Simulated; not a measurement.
# ZrSeBr: one candidate of a structure search, part 2 of 3

The task: take a trial cell of ZrSeBr to zero force and stress.

DFT PBE, scalar-relativistic, plane waves, PAW. The steps go on from the part before.

### 4 Another rough relaxation

The end of the coarse run is made exact in the group found at a tolerance of 0.06 Å and reduced to its primitive cell.

Input file input.yaml:

```yaml
crystal:
  lattice:
    - [4.9008824128, 0.0, 0.0]
    - [-2.4504412064, 4.2442886705, 0.0]
    - [0.0, 0.0, 3.209412023]
  atoms:
    - { symbol: Zr, position: [0.0, 0.0, 0.5] }
    - { symbol: Se, position: [0.3333333333, 0.6666666667, 0.0] }
    - { symbol: Br, position: [0.6666666667, 0.3333333333, 0.0] }
basis:
  ecutwfc: 420
kpoints:
  mp_grid: { grid: [6, 6, 6] }
hamiltonian:
  xc: pbe
scf:
  occupations: { method: gaussian, width: 0.1 }
  lower_state_search: "off"
output:
  forces: true
  stress: true
  eigenvalues: true
relax:
  adjacent_minimum: "off"
  f_tol: 0.04
  max_steps: 70
  cell: { stress_tol: 0.4 }
```

Run with:

```sh
> dft run input.yaml --threads 1 --pin off --max-ram 2048MiB --backend cpu --events-out ev --progress --plain --runs-dir out
```

Log:

```text
Warning: RAYON_NUM_THREADS=1 ignored (pool sized by the plan → 1); use --threads N
Engine: dft, aarch64-unknown-linux-gnu
Pseudopotentials: kind: paw
Pseudopotential: Zr, paw, valence charge 12, recommended cutoff 420 eV (normal), Zr.paw
Pseudopotential: Se, paw, valence charge 16, recommended cutoff 420 eV (normal), Se.paw
Pseudopotential: Br, paw, valence charge 7, recommended cutoff 420 eV (normal), Br.paw
Functional definition: PBE
  parameter kappa = 0.804
  parameter beta = 0.06672455060314922
  exchange = pbe_x(kappa = kappa, mu = beta*pi^2/3)
  correlation = pbe_c(beta = beta)
Crystal: 3 atoms, lattice volume = 66.758 Å³
Basis set: ecut = 420 eV, 1301 PW (Γ), exchange–correlation on 72×72×48 points (8 copies of the dense FFT grid, shifted against one another)
Bands: 22, of which v1, the nominal top of the filled ones, is band 18 counted from 1 (17 counted from 0)
Symmetry: 12 space group operations
Space group: P-6m2 (ITA 187), of the structure as read, at distance tolerance 4.1e-5 Å
k-points: 28 of 216 (time reversal used)
Non-local potential: Zr, projectors of the file, l = 0: 3, l = 1: 2, l = 2: 2, l = 3: 2
Non-local potential: Se, projectors of the file, l = 0: 2, l = 1: 2, l = 2: 3, l = 3: 1
Non-local potential: Br, projectors of the file, l = 0: 2, l = 1: 2, l = 2: 2
PAW form: soft (Blöchl's): semilocal exchange-correlation on the pseudo side does not see the compensation charge
PAW one-centre angular grid: Zr, 590 points (default); XC on 64 Gauss nodes
PAW one-centre angular grid: Se, 590 points (default); XC on 64 Gauss nodes
PAW one-centre angular grid: Br, 110 points (default); XC on 64 Gauss nodes
Initial density: superposition of atomic densities (neutral atoms: chi_scale 0, normalization atom), corrected by the library's trained network
Initial wavefunctions: pseudopotential atomic-orbital guess
Functional: x = pbe(κ = 0.804, μ = 0.2195149727645171), c = pbe(β = 0.06672455060314922)
SCF iter   1: F=—  HF=-12436.291492 eV  |F-HF|=—  |Δ(HF+E_count)|=         —  Δρ=4.74e-3  dr2=1.65e-2  ethr=1.77e-3  ⟨swp⟩=5.7  Hψ=2516  notcnv=0
preconditioner: auto → none  [metal: Δε(μ)=0.084 eV  Ē_g=7.630 eV  σ=0.100 eV  W_gap=0.42  n_scr=8 (ndim 8)  ℏωp=18.7 eV  f_vac=0.000  D(μ)=2.68/eV (n_scr^D=26)  sad-step TF]
SCF iter   2: F=—  HF=-12436.290671 eV  |F-HF|=—  |Δ(HF+E_count)|=   8.21e-4  Δρ=3.11e-3  dr2=9.49e-3  ethr=4.71e-5  ⟨swp⟩=1.8  Hψ=937  notcnv=0
SCF iter   3: F=—  HF=-12436.289618 eV  |F-HF|=—  |Δ(HF+E_count)|=   1.05e-3  Δρ=5.01e-4  dr2=1.39e-4  ethr=2.71e-5  ⟨swp⟩=2.1  Hψ=738  notcnv=0
SCF iter   4: F=—  HF=-12436.289625 eV  |F-HF|=—  |Δ(HF+E_count)|=   6.44e-6  Δρ=1.60e-4  dr2=1.60e-5  ethr=3.96e-7  ⟨swp⟩=2.0  Hψ=854  notcnv=0
SCF iter   5: F=—  HF=-12436.289627 eV  |F-HF|=—  |Δ(HF+E_count)|=   2.50e-6  Δρ=6.09e-5  dr2=3.88e-6  ethr=4.56e-8  ⟨swp⟩=2.3  Hψ=821  notcnv=0
SCF iter   6: F=—  HF=-12436.289628 eV  |F-HF|=—  |Δ(HF+E_count)|=   4.91e-7  Δρ=1.53e-5  dr2=2.08e-7  ethr=1.11e-8  ⟨swp⟩=2.0  Hψ=742  notcnv=0
SCF iter   7: F=-12436.289628 eV  HF=-12436.289628 eV  |F-HF|=7.75e-10  |Δ(HF+E_count)|=   1.78e-8  Δρ=2.74e-6  dr2=3.72e-9  ethr=2.86e-10  ⟨swp⟩=6.2  Hψ=2742  notcnv=0
SCF 1 converged in 7 iterations: F = -12436.289628 eV  dr2 = 3.72e-9
relax step   1: F+E_penalty+E_count = -12436.28962792 eV  Δ(F+E_penalty+E_count) = +0.000e0 eV  max|allowed force component| = 2.190e-16 eV/Å  Δτ_max = 0.0000 Å  P = -0.508 GPa  Ω = 66.758 Å³  (7 SCF iters, dr2 threshold 1.00e-7 eV, accepted)
Crystal: 3 atoms, lattice volume = 65.519 Å³
Initial density: handed on by an earlier stage of this run
Initial wavefunctions: those handed on with the density
iter 1 solved again at ethr=3.55e-4 eV; its pass at ethr=3.10e-3 eV (dr2=1.24e-1 eV) is discarded
SCF iter   1: F=—  HF=-12436.331384 eV  |F-HF|=—  |Δ(HF+E_count)|=         —  Δρ=8.32e-3  dr2=1.24e-1  ethr=3.55e-4  ⟨swp⟩=1.0  Hψ=3310  notcnv=0
preconditioner: auto → none  [metal: Δε(μ)=0.077 eV  Ē_g=7.631 eV  σ=0.100 eV  W_gap=0.39  n_scr=8 (ndim 8)  ℏωp=18.9 eV  f_vac=0.000  D(μ)=2.16/eV (n_scr^D=8)]
SCF iter   2: F=—  HF=-12436.308477 eV  |F-HF|=—  |Δ(HF+E_count)|=   2.29e-2  Δρ=2.83e-3  dr2=1.32e-2  ethr=3.55e-4  ⟨swp⟩=1.6  Hψ=644  notcnv=0
SCF iter   3: F=—  HF=-12436.306739 eV  |F-HF|=—  |Δ(HF+E_count)|=   1.74e-3  Δρ=5.71e-4  dr2=2.19e-4  ethr=3.77e-5  ⟨swp⟩=1.9  Hψ=756  notcnv=0
SCF iter   4: F=—  HF=-12436.306748 eV  |F-HF|=—  |Δ(HF+E_count)|=   8.90e-6  Δρ=2.00e-4  dr2=1.79e-5  ethr=6.25e-7  ⟨swp⟩=2.0  Hψ=1076  notcnv=0
SCF iter   5: F=—  HF=-12436.306749 eV  |F-HF|=—  |Δ(HF+E_count)|=   8.54e-7  Δρ=7.58e-5  dr2=3.17e-6  ethr=5.12e-8  ⟨swp⟩=2.0  Hψ=1080  notcnv=0
SCF iter   6: F=-12436.306750 eV  HF=-12436.306750 eV  |F-HF|=5.40e-8  |Δ(HF+E_count)|=   1.37e-6  Δρ=1.22e-5  dr2=5.69e-8  ethr=8.57e-10  ⟨swp⟩=4.2  Hψ=2908  notcnv=0
the search or the solves at the SCF's close seem to have found levels that the self-consistency loop had missed (the run counts 1). By its estimate they hold under 1e-12 electrons; where the run keeps them, the occupations were computed again with them
SCF 2 converged in 6 iterations: F = -12436.306750 eV  dr2 = 5.69e-8
relax step   2: F+E_penalty+E_count = -12436.30675036 eV  Δ(F+E_penalty+E_count) = -1.712e-2 eV  max|allowed force component| = 2.282e-16 eV/Å  Δτ_max = 0.0000 Å  P = +0.943 GPa  Ω = 65.519 Å³  energy of the carried Pulay correction = +1.180e-4 eV  (6 SCF iters, dr2 threshold 3.00e-7 eV, accepted)
Crystal: 3 atoms, lattice volume = 66.809 Å³
iter 1 solved again at ethr=7.10e-5 eV; its pass at ethr=3.10e-3 eV (dr2=2.49e-2 eV) is discarded
SCF iter   1: F=—  HF=-12436.303245 eV  |F-HF|=—  |Δ(HF+E_count)|=         —  Δρ=4.79e-3  dr2=2.50e-2  ethr=7.10e-5  ⟨swp⟩=1.4  Hψ=3605  notcnv=0
preconditioner: auto → none  [metal: Δε(μ)=0.079 eV  Ē_g=7.623 eV  σ=0.100 eV  W_gap=0.42  n_scr=8 (ndim 8)  ℏωp=18.7 eV  f_vac=0.000  D(μ)=1.50/eV (n_scr^D=6)]
SCF iter   2: F=—  HF=-12436.297503 eV  |F-HF|=—  |Δ(HF+E_count)|=   5.74e-3  Δρ=1.68e-3  dr2=3.02e-3  ethr=7.10e-5  ⟨swp⟩=2.0  Hψ=800  notcnv=0
SCF iter   3: F=—  HF=-12436.296975 eV  |F-HF|=—  |Δ(HF+E_count)|=   5.28e-4  Δρ=3.89e-4  dr2=9.70e-5  ethr=8.63e-6  ⟨swp⟩=1.9  Hψ=731  notcnv=0
SCF iter   4: F=—  HF=-12436.296967 eV  |F-HF|=—  |Δ(HF+E_count)|=   8.42e-6  Δρ=5.39e-5  dr2=6.98e-7  ethr=2.77e-7  ⟨swp⟩=2.0  Hψ=1026  notcnv=0
iter 5 did not close the SCF: its close was put off for the readings that it lacked (scf_convergence_deferred on its scf_iter line)
SCF iter   5: F=-12436.296968 eV  HF=-12436.296968 eV  |F-HF|=6.92e-9  |Δ(HF+E_count)|=   1.15e-6  Δρ=8.53e-6  dr2=2.70e-8  ethr=1.99e-9  ⟨swp⟩=2.1  Hψ=1112  notcnv=0
SCF iter   6: F=-12436.296968 eV  HF=-12436.296968 eV  |F-HF|=1.54e-9  |Δ(HF+E_count)|=   1.84e-8  Δρ=1.98e-6  dr2=2.26e-9  ethr=7.70e-11  ⟨swp⟩=3.2  Hψ=2651  notcnv=0
SCF 3 converged in 6 iterations: F = -12436.296968 eV  dr2 = 2.26e-9
relax step   3: F+E_penalty+E_count = -12436.29696799 eV  Δ(F+E_penalty+E_count) = +9.782e-3 eV  max|allowed force component| = 4.079e-16 eV/Å  Δτ_max = 0.0000 Å  P = +0.069 GPa  Ω = 66.809 Å³  energy of the carried Pulay correction = -1.107e-5 eV  (6 SCF iters, dr2 threshold 3.00e-7 eV, rejected (line search))
Crystal: 3 atoms, lattice volume = 66.860 Å³
Basis set: ecut = 420 eV, 1325 PW (Γ), exchange–correlation on 72×72×48 points (8 copies of the dense FFT grid, shifted against one another)
iter 1 solved again at ethr=3.08e-5 eV; its pass at ethr=3.10e-3 eV (dr2=1.08e-2 eV) is discarded
SCF iter   1: F=—  HF=-12436.314319 eV  |F-HF|=—  |Δ(HF+E_count)|=         —  Δρ=3.27e-3  dr2=9.95e-3  ethr=3.08e-5  ⟨swp⟩=2.3  Hψ=3713  notcnv=0
preconditioner: auto → none  [metal: Δε(μ)=0.052 eV  Ē_g=7.584 eV  σ=0.100 eV  W_gap=0.28  n_scr=8 (ndim 8)  ℏωp=18.7 eV  f_vac=0.000  D(μ)=2.60/eV (n_scr^D=26)]
SCF iter   2: F=—  HF=-12436.311321 eV  |F-HF|=—  |Δ(HF+E_count)|=   3.00e-3  Δρ=9.18e-4  dr2=4.67e-4  ethr=2.84e-5  ⟨swp⟩=2.4  Hψ=963  notcnv=0
SCF iter   3: F=—  HF=-12436.311248 eV  |F-HF|=—  |Δ(HF+E_count)|=   7.32e-5  Δρ=2.79e-4  dr2=2.38e-5  ethr=1.34e-6  ⟨swp⟩=2.0  Hψ=767  notcnv=0
SCF iter   4: F=—  HF=-12436.311250 eV  |F-HF|=—  |Δ(HF+E_count)|=   1.96e-6  Δρ=2.66e-5  dr2=2.80e-7  ethr=6.80e-8  ⟨swp⟩=2.3  Hψ=949  notcnv=0
SCF iter   5: F=—  HF=-12436.311248 eV  |F-HF|=—  |Δ(HF+E_count)|=   1.57e-6  Δρ=3.39e-6  dr2=3.84e-9  ethr=7.99e-10  ⟨swp⟩=2.0  Hψ=1088  notcnv=0
SCF iter   6: F=-12436.311248 eV  HF=-12436.311248 eV  |F-HF|=1.53e-10  |Δ(HF+E_count)|=   3.33e-9  Δρ=1.24e-6  dr2=6.77e-10  ethr=5.49e-12  ⟨swp⟩=6.4  Hψ=2876  notcnv=0
SCF 4 converged in 6 iterations: F = -12436.311248 eV  dr2 = 6.77e-10
relax step   4: F+E_penalty+E_count = -12436.31124810 eV  Δ(F+E_penalty+E_count) = -4.498e-3 eV  max|allowed force component| = 1.789e-16 eV/Å  Δτ_max = 0.0000 Å  P = -0.415 GPa  Ω = 66.860 Å³  energy of the carried Pulay correction = -1.369e-5 eV  (6 SCF iters, accepted)
Crystal: 3 atoms, lattice volume = 66.556 Å³
Basis set: ecut = 420 eV, 1313 PW (Γ), exchange–correlation on 72×72×48 points (8 copies of the dense FFT grid, shifted against one another)
iter 1 solved again at ethr=7.08e-6 eV; its pass at ethr=3.10e-3 eV (dr2=2.48e-3 eV) is discarded
SCF iter   1: F=—  HF=-12436.313080 eV  |F-HF|=—  |Δ(HF+E_count)|=         —  Δρ=1.12e-3  dr2=2.59e-3  ethr=7.08e-6  ⟨swp⟩=2.0  Hψ=3277  notcnv=0
preconditioner: auto → none  [insulator: Δε(μ)=0.097 eV  Ē_g=7.599 eV  σ=0.100 eV  W_gap=0.50  n_scr=8 (ndim 8)  ℏωp=18.8 eV  f_vac=0.000  D(μ)=2.05/eV (n_scr^D=8)  ε∞_Penn≈7.1]
SCF iter   2: F=—  HF=-12436.312628 eV  |F-HF|=—  |Δ(HF+E_count)|=   4.53e-4  Δρ=3.92e-4  dr2=2.95e-4  ethr=7.08e-6  ⟨swp⟩=1.6  Hψ=633  notcnv=0
SCF iter   3: F=—  HF=-12436.312563 eV  |F-HF|=—  |Δ(HF+E_count)|=   6.52e-5  Δρ=1.04e-4  dr2=1.21e-5  ethr=8.44e-7  ⟨swp⟩=1.8  Hψ=677  notcnv=0
SCF iter   4: F=—  HF=-12436.312561 eV  |F-HF|=—  |Δ(HF+E_count)|=   1.92e-6  Δρ=3.15e-5  dr2=4.49e-7  ethr=3.45e-8  ⟨swp⟩=2.0  Hψ=1088  notcnv=0
iter 5 did not close the SCF: its close was put off for the readings that it lacked (scf_convergence_deferred on its scf_iter line)
SCF iter   5: F=-12436.312561 eV  HF=-12436.312561 eV  |F-HF|=3.10e-8  |Δ(HF+E_count)|=   8.49e-8  Δρ=1.28e-5  dr2=6.22e-8  ethr=1.28e-9  ⟨swp⟩=2.0  Hψ=1084  notcnv=0
SCF iter   6: F=-12436.312561 eV  HF=-12436.312561 eV  |F-HF|=4.53e-10  |Δ(HF+E_count)|=   5.45e-8  Δρ=1.51e-6  dr2=9.75e-10  ethr=1.78e-10  ⟨swp⟩=2.9  Hψ=2456  notcnv=0
SCF 5 converged in 6 iterations: F = -12436.312561 eV  dr2 = 9.75e-10
relax step   5: F+E_penalty+E_count = -12436.31256064 eV  Δ(F+E_penalty+E_count) = -1.313e-3 eV  max|allowed force component| = 4.587e-16 eV/Å  Δτ_max = 0.0000 Å  P = -0.049 GPa  Ω = 66.556 Å³  energy of the carried Pulay correction = +1.537e-5 eV  (6 SCF iters, dr2 threshold 3.00e-7 eV, accepted)
Initial wavefunctions: pseudopotential atomic-orbital guess (no wavefunctions were taken with the density)
iter 1 solved again at ethr=3.58e-8 eV; its pass at ethr=3.10e-3 eV (dr2=1.25e-5 eV) is discarded
SCF iter   1: F=—  HF=-12436.312189 eV  |F-HF|=—  |Δ(HF+E_count)|=         —  Δρ=2.95e-4  dr2=1.28e-6  ethr=3.58e-8  ⟨swp⟩=4.1  Hψ=4744  notcnv=0
preconditioner: auto → none  [metal: Δε(μ)=0.081 eV  Ē_g=7.614 eV  σ=0.100 eV  W_gap=0.41  n_scr=8 (ndim 8)  ℏωp=18.8 eV  f_vac=0.000  D(μ)=2.14/eV (n_scr^D=8)]
SCF iter   2: F=—  HF=-12436.312459 eV  |F-HF|=—  |Δ(HF+E_count)|=   2.71e-4  Δρ=1.47e-4  dr2=3.17e-7  ethr=3.65e-9  ⟨swp⟩=1.2  Hψ=629  notcnv=0
SCF iter   3: F=—  HF=-12436.312552 eV  |F-HF|=—  |Δ(HF+E_count)|=   9.31e-5  Δρ=2.34e-6  dr2=2.40e-9  ethr=9.04e-10  ⟨swp⟩=2.2  Hψ=822  notcnv=0
iter 4 did not close the SCF: its close was put off for the readings that it lacked (scf_convergence_deferred on its scf_iter line)
SCF iter   4: F=-12436.312552 eV  HF=-12436.312552 eV  |F-HF|=2.00e-10  |Δ(HF+E_count)|=   1.00e-8  Δρ=4.04e-7  dr2=6.09e-11  ethr=6.86e-12  ⟨swp⟩=2.1  Hψ=1107  notcnv=0
iter 5 did not close the SCF: its close was put off for the readings that it lacked (scf_convergence_deferred on its scf_iter line)
SCF iter   5: F=-12436.312552 eV  HF=-12436.312552 eV  |F-HF|=3.64e-12  |Δ(HF+E_count)|=  2.22e-10  Δρ=1.18e-7  dr2=7.61e-12  ethr=1.00e-12  ⟨swp⟩=1.1  Hψ=619  notcnv=0
iter 6 did not close the SCF: its close was put off for the readings that it lacked (scf_convergence_deferred on its scf_iter line)
SCF iter   6: F=-12436.312552 eV  HF=-12436.312552 eV  |F-HF|=0.00e0  |Δ(HF+E_count)|=  7.28e-12  Δρ=2.42e-8  dr2=2.60e-13  ethr=1.00e-12  ⟨swp⟩=1.0  Hψ=616  notcnv=0
iter 7 did not close the SCF: its close was put off for the readings that it lacked (scf_convergence_deferred on its scf_iter line)
SCF iter   7: F=-12436.312552 eV  HF=-12436.312552 eV  |F-HF|=7.28e-12  |Δ(HF+E_count)|=  3.64e-12  Δρ=5.53e-9  dr2=1.83e-14  ethr=1.00e-12  ⟨swp⟩=1.0  Hψ=616  notcnv=0
SCF iter   8: F=-12436.312552 eV  HF=-12436.312552 eV  |F-HF|=3.64e-12  |Δ(HF+E_count)|=  3.64e-12  Δρ=9.39e-10  dr2=5.07e-16  ethr=1.00e-12  ⟨swp⟩=2.0  Hψ=1446  notcnv=0
SCF 6 converged in 8 iterations: F = -12436.312552 eV  dr2 = 5.07e-16
relax step   6: F+E_penalty+E_count = -12436.31255247 eV  Δ(F+E_penalty+E_count) = +8.173e-6 eV  max|allowed force component| = 4.626e-16 eV/Å  Δτ_max = 0.0000 Å  P = -0.050 GPa  Ω = 66.556 Å³  stress off target by 1.09e-1 GPa  SCF on the basis re-selected at this cell (its energy is not comparable with the rows above)  (8 SCF iters)
basis re-selected at this cell: Δ(F+E_penalty+E_count) = +8.173e-6 eV, ΔP = -0.001 GPa vs the last step (what re-selecting the basis moved, of the pressure what is left beyond the Pulay correction that the steps carried, after the strain that the cell walked since its last selection, with what the two solves' SCF thresholds leave and, on support functions, any second-order correction that the steps lacked; it is no measure of the basis error at this ecutwfc). This SCF's stress stands 1.09e-1 GPa from its target on what of the cell is left free (relax.cell.stress_tol is 4.00e-1 GPa) and its largest allowed force component is 4.63e-16 eV/Å (relax.f_tol is 4.00e-2 eV/Å): within both
SCF converged after 8 iterations
Free energy (F): -12436.312552 eV
Harris-Foulkes:  -12436.312552 eV  (|F-HF|=3.64e-12)
Internal energy: -12436.301839 eV  (E = F + TS)
E sigma→0 (E₀):  -12436.307196 eV
Entropy (-TS):   -0.010713 eV (-3.571 meV/atom)
Fermi energy:    11.888786 eV
--- Per-component energies (eV) ---
  E_band       = -449.875053
  E_kinetic    = 582.275603
  E_local      = -3219.696426  (includes V_loc(G=0)·N_el)
  E_nonlocal   = -443.078030
  E_hartree    = 1448.060696
  E_xc         = -529.212863
  E_vxc        = -391.364557  (∫ρ·V_xc dr)
  E_paw        = -7112.692899  (= ΣΔE_a)
  E_vpaw       = 125.867536  (= ΣTr[D̂ρ^β])
  E_aug_tail   = -0.000573  (compensation charges beyond the density's cutoff)
  E_ewald      = -3161.957349
  E_smearing   = -0.010713  (= −TS)
  E_closure    = 0.000000  (closes the sum)
  Σ components = -12436.312552   (vs F -12436.312552, Δ=0.00e0)
--- Forces (eV/Å), atoms counted from 1 ---
  atom   1  Zr     0.00000000    -0.00000000     0.00000000
  atom   2  Se    -0.00000000    -0.00000000     0.00000000
  atom   3  Br     0.00000000     0.00000000     0.00000000
  max |Σ_I F_I| component: 3.89e-16 eV/Å
--- Stress (GPa, compression-positive) ---
       -0.020354      -0.000000       0.000000
       -0.000000      -0.020354      -0.000000
        0.000000      -0.000000      -0.109298
  P = ⅓ Tr σ = -0.0500 GPa (-0.500 kbar)
--- Band table (eV; the first three rows and the last of 28) ---
  k-point 0: bands = ["-38.6417", "-36.5476", "-36.5410", "-36.5410", "-36.5354", "-36.5354", "-16.7249", "-16.7249", "-16.0409", "-5.5470", "-1.5753", "5.1975", "5.1975", "8.8797", "8.8797", "9.4355", "9.8535", "12.8857", "12.9544", "13.5592", "13.5592", "13.8229"]
  k-point 1: bands = ["-38.6254", "-36.5454", "-36.5415", "-36.5415", "-36.5354", "-36.5354", "-16.7063", "-16.7063", "-16.2111", "-5.3189", "-1.3206", "5.4803", "5.4803", "7.8480", "8.7994", "8.7994", "10.4202", "11.0923", "13.1328", "13.1328", "13.6871", "13.6871"]
  k-point 2: bands = ["-38.5926", "-36.5426", "-36.5426", "-36.5411", "-36.5353", "-36.5353", "-16.6687", "-16.6687", "-16.5387", "-4.7963", "-0.7069", "5.3504", "6.1748", "6.1748", "8.5742", "8.5742", "8.6438", "12.0781", "12.0781", "13.0258", "13.7886", "13.7886"]
  k-point 27: bands = ["-38.5759", "-36.5431", "-36.5431", "-36.5390", "-36.5352", "-36.5352", "-16.6924", "-16.6538", "-16.6538", "-4.2506", "-1.1188", "5.2060", "5.8122", "6.3839", "7.6635", "8.5599", "11.5471", "12.3617", "12.4303", "12.7329", "12.7849", "13.2411"]
--- Relaxed structure (5 steps of the walk, 4 accepted, 1 SCFs on fresh bases) ---
  F+E_penalty+E_count = -12436.31255247 eV   max|allowed force component| = 4.626e-16 eV/Å   (the final SCF, on the basis selected at the relaxed cell)
  cell:  # Å, volume = 66.5559 Å³
    - [4.984982980088526, 4.9636970062538166e-33, 0.0]
    - [-2.492491490044263, 4.31712189818972, 0.0]
    - [0.0, 0.0, 3.0926341370820016]
  atoms:
    - { symbol: Zr, position: [-4.23518463121235e-34, -8.4703692624247e-34, 0.5] }
    - { symbol: Se, position: [0.3333333333333333, 0.6666666666666666, 0.0] }
    - { symbol: Br, position: [0.6666666666666666, 0.3333333333333333, 0.0] }
```

It took 32 s on 1 thread of Arm Neoverse V1, shared host; peak memory 0.38 GiB.

Relaxation path:

```csv
step,energy from step 1 (eV/cell),largest force component (eV/Å),pressure (GPa),volume (Å³)
1,0.0000,0.0000,-0.51,66.76
2,-0.0171,0.0000,0.94,65.52
3,-0.0073,0.0000,0.07,66.81
4,-0.0216,0.0000,-0.42,66.86
5,-0.0229,0.0000,-0.05,66.56
6,-0.0229,0.0000,-0.05,66.56
```

Step 1 is the start. Step 6 repeats the geometry before it on a plane-wave basis chosen anew for that cell, so its energy need not be comparable with the rows above. Step 3 was tried and not accepted.

|  | before | after | change |
| --- | --- | --- | --- |
| a (Å) | 4.901 | 4.985 | +1.7 % |
| b (Å) | 4.901 | 4.985 | +1.7 % |
| c (Å) | 3.209 | 3.093 | -3.6 % |
| volume (Å³/atom) | 22.25 | 22.19 | -0.3 % |
| shortest distance (Å) | 2.830 | 2.878 | +1.7 % |
| space group (0.01 Å) | P-6m2 | P-6m2 | same |

The run keeps the 12 symmetry operations of the start, so it could not have lowered the symmetry.

### 5 Spin check on a coarse mesh

Input file input.yaml:

```yaml
crystal:
  lattice:
    - [4.9849829801, 0.0, 0.0]
    - [-2.49249149, 4.3171218982, 0.0]
    - [0.0, 0.0, 3.0926341371]
  atoms:
    - { symbol: Zr, position: [0.0, 0.0, 0.5], spin: 1.0 }
    - { symbol: Se, position: [0.3333333333, 0.6666666667, 0.0] }
    - { symbol: Br, position: [0.6666666667, 0.3333333333, 0.0] }
basis:
  ecutwfc: 420
kpoints:
  mp_grid: { grid: [6, 6, 6] }
hamiltonian:
  xc: pbe
scf:
  occupations: { method: gaussian, width: 0.1 }
  lower_state_search: "off"
output:
  forces: true
  stress: true
  eigenvalues: true
  populations: true
magnetization:
  spin_polarized: true
```

Run with:

```sh
> dft run input.yaml --threads 1 --pin off --max-ram 2048MiB --backend cpu --events-out ev --progress --plain --runs-dir out
```

Log, cut to the lines that bear on the results:

```text
[...]
SCF converged after 18 iterations
Magnetization: 0.0000 μB (17.5000 up, 17.5000 down)
Absolute magnetization: 0.0000 μB (∫|ρ↑−ρ↓|, with the PAW one-centre terms)
Spin contamination: 0.0000 ħ² per cell (⟨S²⟩ above its minimum at these occupations)
Per-site moments (μB) at R_I (Å): [(8.556385571565052e-6, 1.27571158155375), (-9.435735510269569e-7, 1.1872085220049529), (-7.000354599584084e-7, 1.1872085220049529)]
[...]
       -0.020345       0.000000      -0.000000
        0.000000      -0.020345      -0.000000
       -0.000000      -0.000000      -0.109252
  P = ⅓ Tr σ = -0.0500 GPa (-0.500 kbar)
--- Band table (eV; the first three rows and the last of 56) ---
[... band rows left out ...]
[...]
--- Löwdin populations: 3 sites ---
  site symbol       q [e]    m [muB]
     0     Zr     11.4209     0.0000
     1     Se     16.2769    -0.0000
     2     Br      7.1246    -0.0000
  spilling = 0.005075 (of n_electrons = 35.000000)
```

It took 21 s on 1 thread of Arm Neoverse V1, shared host; peak memory 0.39 GiB.

Per atom:

```tsv
atom	Löwdin electrons
Zr1	11.42
Se2	16.28
Br3	7.12
```

The Löwdin counts miss 0.18 of the 35 electrons, which the atomic orbitals do not span, so they are no charges.

The same cell is solved with trial moments on Zr. The largest site moment that stays is 0.00 μB and the cell's total 0.00 μB. The workflow keeps spin only above 0.25 μB on a site, so the next run goes without spin.

(Part 2 of 3 ends here.)
